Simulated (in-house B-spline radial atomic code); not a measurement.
# U³⁹⁺: starting-point dependence of G0W0 and RPA

Aim: see how far the highest quasi-particle level and the RPA correlation energy of U³⁹⁺ depend on the orbitals that they are built on.

Program: an in-house B-spline radial atomic code, version 1. Level of theory: RPA, second order, AC-SOSEX and G0W0 (contour deformation) on a scalar-relativistic mean field, all electrons; no spin-orbit coupling, Breit or QED terms, no two-electron picture change. These are calculated values, not measurements, unless marked.

### 1 What is computed

- element: uranium (Z = 92)
- charge: +39
- electrons: 53
- configuration: [Kr] 4d10 4f7
- Hamiltonian: scalar-relativistic (spin-free one-electron X2C), finite nucleus
- starts: Hartree-Fock, PBE, CAM-B3LYP, TPSS, SCAN

Outer shells as boxes (Hund's rule):

U39+
```
[Kr] core
4d [↑↓][↑↓][↑↓][↑↓][↑↓]
4f [↑ ][↑ ][↑ ][↑ ][↑ ][↑ ][↑ ]
```

### 2 Run with the Hartree-Fock start

Settings of the run:

```ini
Z = 92
electrons = 53.0
configuration = [Kr] 4d10 4f7
hamiltonian = x2c
method = hf
lmax = 9
rms_radius = 5.8571
spin_polarised = True
box_radius = 2.51
intervals = 60
```

Launch:

```
python run_gw.py task.json out
```

One command runs all members of the session, one after another, from task.json.

Results of the run (chosen fields of its result record, rounded):

```text
{
  "status": "converged",
  "energies [hartree]": {
    "mean_field": -27122.3279,
    "exx_total": -27122.3279,
    "exchange": -420.8501953,
    "rpa": -4.7395442,
    "rpa_summed": -4.6244364,
    "direct_second_order": -4.9924345,
    "second_order_exchange": 1.3729833,
    "sosex": 1.3390453
  },
  "rpa_by_multipole [hartree]": [-0.948965, -1.64795, -0.775015, -0.538897, -0.305541, -0.199574, -0.109181, -0.0598434, -0.0260407, -0.00995296, -0.00286229, -0.000583718, -3.47243e-05],
  "polarisability [bohr^3: independent particles, RPA]": [0.0261035, 0.0213322],
  "gap [hartree]": 13.17859,
  "levels [hartree]": [
    {"name": "4f up", "occ": 1, "e": -65.33935, "sx": -6.324556, "vxc": -6.324556, "sc": 0.05975217, "z": 0.9942689, "qp": -65.28612, "tail": -0.006522446},
    {"name": "4d down", "occ": 1, "e": -77.09584, "sx": -5.679161, "vxc": -5.679161, "sc": -0.002300198, "z": 0.9938474, "qp": -77.10359, "tail": -0.005442277},
    {"name": "4d up", "occ": 1, "e": -78.4396, "sx": -7.069531, "vxc": -7.069531, "sc": 0.4034524, "z": 0.9332287, "qp": -78.04126, "tail": -0.005106656},
    {"name": "4f down", "occ": 0, "e": -61.708, "sx": -2.63346, "vxc": -2.63346, "sc": -0.2247638, "z": 0.9944689, "qp": -61.93957, "tail": -0.00680649}
  ]
}
```

Wall time 6.5 s (1 thread of Arm Neoverse N1, shared host); peak memory 0.16 GiB.

In the record, exx_total is the Hartree-Fock functional on the start's orbitals, rpa_summed the RPA energy up to lmax and rpa the same with the tail beyond it, gap the smallest same-spin excitation energy of the start. For a level, e is the start's value, sx and sc the exchange and correlation self-energies, vxc the start's own term, z the quasi-particle weight, and qp = e + sx − vxc + sc + tail. Deeper levels of weight under 0.85 meet poles of the self-energy and are not shown.

The 4f↑ level moves from -1777.97 to -1776.53 eV (weight 0.99).

The largest part of the RPA energy comes from multipole 1 (36 % of the sum).

### 3 Run with the PBE start

Changes to the settings of step 2:

```diff
@@ -4,3 +4,3 @@
 hamiltonian = x2c
-method = hf
+method = pbe,pbe
 lmax = 9
```

Result record:

```text
{
  "status": "converged",
  "energies [hartree]": {
    "mean_field": -27127.67647,
    "exx_total": -27122.28428,
    "exchange": -420.752332,
    "rpa": -4.9064152,
    "rpa_summed": -4.7900897,
    "direct_second_order": -5.1927102,
    "second_order_exchange": 1.4223844,
    "sosex": 1.3838773
  },
  "rpa_by_multipole [hartree]": [-0.988755, -1.71595, -0.800033, -0.55567, -0.313378, -0.204515, -0.111138, -0.0607253, -0.0263536, -0.0100571, -0.00289007, -0.000588964, -3.50302e-05],
  "polarisability [bohr^3: independent particles, RPA]": [0.0297453, 0.023644],
  "gap [hartree]": 10.61592,
  "levels [hartree]": [
    {"name": "4f up", "occ": 1, "e": -63.8395, "sx": -6.323735, "vxc": -4.8176, "sc": 0.07682926, "z": 0.9929371, "qp": -65.27539, "tail": -0.006585909},
    {"name": "4d down", "occ": 1, "e": -75.81225, "sx": -5.699573, "vxc": -4.40532, "sc": 0.007648013, "z": 0.9923977, "qp": -77.10435, "tail": -0.005492232},
    {"name": "4f down", "occ": 0, "e": -63.23632, "sx": -2.670117, "vxc": -4.199466, "sc": -0.2469815, "z": 0.9931687, "qp": -61.96086, "tail": -0.006916116}
  ]
}
```

Wall time 6.7 s (1 thread of Arm Neoverse N1, shared host); peak memory 0.16 GiB.

Highest level 4f↑: -1737.16 eV in the start, -1776.23 eV after G0W0, weight 0.99.

### 4 Run with the CAM-B3LYP start

Changes to the settings of step 3:

```diff
@@ -4,3 +4,3 @@
 hamiltonian = x2c
-method = pbe,pbe
+method = camb3lyp
 lmax = 9
```

Result record:

```text
{
  "status": "converged",
  "energies [hartree]": {
    "mean_field": -27128.79139,
    "exx_total": -27122.29669,
    "exchange": -420.7776772,
    "rpa": -4.8672836,
    "rpa_summed": -4.7512503,
    "direct_second_order": -5.1450451,
    "second_order_exchange": 1.4105231,
    "sosex": 1.3731944
  },
  "rpa_by_multipole [hartree]": [-0.980218, -1.69921, -0.794228, -0.551701, -0.311557, -0.203329, -0.110678, -0.0605154, -0.0262795, -0.0100323, -0.00288331, -0.000587647, -3.4947e-05],
  "polarisability [bohr^3: independent particles, RPA]": [0.0287296, 0.0230206],
  "gap [hartree]": 11.23606,
  "levels [hartree]": [
    {"name": "4f up", "occ": 1, "e": -64.21406, "sx": -6.323594, "vxc": -5.192981, "sc": 0.07231881, "z": 0.9933012, "qp": -65.27892, "tail": -0.006570482},
    {"name": "4d down", "occ": 1, "e": -76.1466, "sx": -5.69595, "vxc": -4.737927, "sc": 0.00506419, "z": 0.9927967, "qp": -77.10504, "tail": -0.005479532},
    {"name": "4f down", "occ": 0, "e": -62.87171, "sx": -2.663463, "vxc": -3.826152, "sc": -0.2419373, "z": 0.993514, "qp": -61.95785, "tail": -0.006892074}
  ]
}
```

Run time: 7.4 s. Hardware: 1 thread of Arm Neoverse N1, shared host; peak memory 0.17 GiB.

Highest level 4f↑: -1747.35 eV in the start, -1776.33 eV after G0W0, weight 0.99.

### 5 Run with the TPSS start

Changes to the settings of step 4:

```diff
@@ -4,3 +4,3 @@
 hamiltonian = x2c
-method = camb3lyp
+method = tpss,tpss
 lmax = 9
```

Result record:

```text
{
  "status": "converged",
  "energies [hartree]": {
    "mean_field": -27126.7203,
    "exx_total": -27122.30017,
    "exchange": -420.7568113,
    "rpa": -4.8989967,
    "rpa_summed": -4.7828281,
    "direct_second_order": -5.1839872,
    "second_order_exchange": 1.4202009,
    "sosex": 1.381876
  },
  "rpa_by_multipole [hartree]": [-0.985974, -1.71402, -0.799063, -0.555005, -0.312988, -0.204259, -0.110996, -0.0606473, -0.0263195, -0.0100438, -0.0028861, -0.000588154, -3.49889e-05],
  "polarisability [bohr^3: independent particles, RPA]": [0.0296524, 0.0235812],
  "gap [hartree]": 10.67877,
  "levels [hartree]": [
    {"name": "4f up", "occ": 1, "e": -63.83076, "sx": -6.323186, "vxc": -4.805015, "sc": 0.07648573, "z": 0.9929735, "qp": -65.27902, "tail": -0.006576422},
    {"name": "4d down", "occ": 1, "e": -75.81791, "sx": -5.697566, "vxc": -4.406021, "sc": 0.007407937, "z": 0.9924467, "qp": -77.10752, "tail": -0.005481408},
    {"name": "4f down", "occ": 0, "e": -63.18954, "sx": -2.668712, "vxc": -4.147443, "sc": -0.2457874, "z": 0.9932192, "qp": -61.9635, "tail": -0.006902499}
  ]
}
```

It took 5.6 s on 1 thread of Arm Neoverse N1, shared host; peak memory 0.17 GiB.

Highest level 4f↑: -1736.92 eV in the start, -1776.33 eV after G0W0, weight 0.99.

### 6 Run with the SCAN start

Changes to the settings of step 5:

```diff
@@ -4,3 +4,3 @@
 hamiltonian = x2c
-method = tpss,tpss
+method = scan,scan
 lmax = 9
```

Result record:

```text
{
  "status": "converged",
  "energies [hartree]": {
    "mean_field": -27128.3009,
    "exx_total": -27122.30416,
    "exchange": -420.818545,
    "rpa": -4.8735255,
    "rpa_summed": -4.7580522,
    "direct_second_order": -5.1543874,
    "second_order_exchange": 1.4120757,
    "sosex": 1.374361
  },
  "rpa_by_multipole [hartree]": [-0.980188, -1.70612, -0.794995, -0.552058, -0.311276, -0.203104, -0.110366, -0.0603009, -0.0261695, -0.0099855, -0.00286862, -0.00058441, -3.47469e-05],
  "polarisability [bohr^3: independent particles, RPA]": [0.0292995, 0.0233381],
  "gap [hartree]": 10.90338,
  "levels [hartree]": [
    {"name": "4f up", "occ": 1, "e": -63.92959, "sx": -6.32635, "vxc": -4.914617, "sc": 0.07467876, "z": 0.9931393, "qp": -65.27318, "tail": -0.006533937},
    {"name": "4d down", "occ": 1, "e": -75.90335, "sx": -5.696825, "vxc": -4.499755, "sc": 0.006184705, "z": 0.9926151, "qp": -77.09968, "tail": -0.005439798},
    {"name": "4f down", "occ": 0, "e": -63.11712, "sx": -2.667997, "vxc": -4.083354, "sc": -0.2429987, "z": 0.9933664, "qp": -61.95161, "tail": -0.006851468}
  ]
}
```

Run time: 5.5 s. Hardware: 1 thread of Arm Neoverse N1, shared host; peak memory 0.17 GiB.

Highest level 4f↑: -1739.61 eV in the start, -1776.17 eV after G0W0, weight 0.99.

### 7 All runs in one table

```csv
start,level,mean field (eV),G0W0 (eV),weight,RPA (hartree),RPA+SOSEX (hartree),"α, direct RPA (bohr³)",time,miss (eV)
Hartree-Fock,4f↑,-1777.97,-1776.53,0.994,-4.73954,-3.40050,0.02133,6.5 s,+26.5
PBE,4f↑,-1737.16,-1776.23,0.993,-4.90642,-3.52254,0.02364,6.7 s,+26.2
CAM-B3LYP,4f↑,-1747.35,-1776.33,0.993,-4.86728,-3.49409,0.02302,7.4 s,+26.3
TPSS,4f↑,-1736.92,-1776.33,0.993,-4.89900,-3.51712,0.02358,5.6 s,+26.3
SCAN,4f↑,-1739.61,-1776.17,0.993,-4.87353,-3.49916,0.02334,5.5 s,+26.2
```

The miss is the G0W0 removal energy (the level with its sign changed) less the tabulated theoretical ionisation energy, 1750.0 ± 90 eV. Times are single runs on a shared host.

### 8 Outcome

```
                                          quantity                                                               value
   highest level, mean field (range over the runs)                                             -1777.97 to -1736.92 eV
         highest level, G0W0 (range over the runs)                                             -1776.53 to -1776.17 eV
                            RPA correlation energy                                            -4.906 to -4.740 hartree
                                         RPA+SOSEX                                          -3.5225 to -3.4005 hartree
tabulated theoretical ionisation energy (4f shell)  1750.0 ± 90 eV (NIST Atomic Spectra Database, ionization energies)
               G0W0 removal energy less that value                                                   +26.2 to +26.5 eV
```

In words: G0W0 turns a spread of 41.1 eV among the starts into one of 0.35 eV, 0.86 % of it. Starts without exact exchange bind the level too weakly, through self-interaction, and G0W0 pulls it down by 37 to 39 eV. RPA gives the most correlation on PBE and the least on Hartree-Fock (3.4 % apart); over the runs it loosely follows the gap of the start, as smaller excitation energies give more correlation. All G0W0 removal energies agree with the tabulated theoretical ionisation energy, 1750.0 ± 90 eV, within its uncertainty. Read as a removal energy, the bare PBE level is off by -12.8 eV (-0.73 %) and the nearest bare level, CAM-B3LYP's, by -2.65 eV. Spin-orbit coupling, which splits the 4f shell strongly in so heavy an element, is left out.
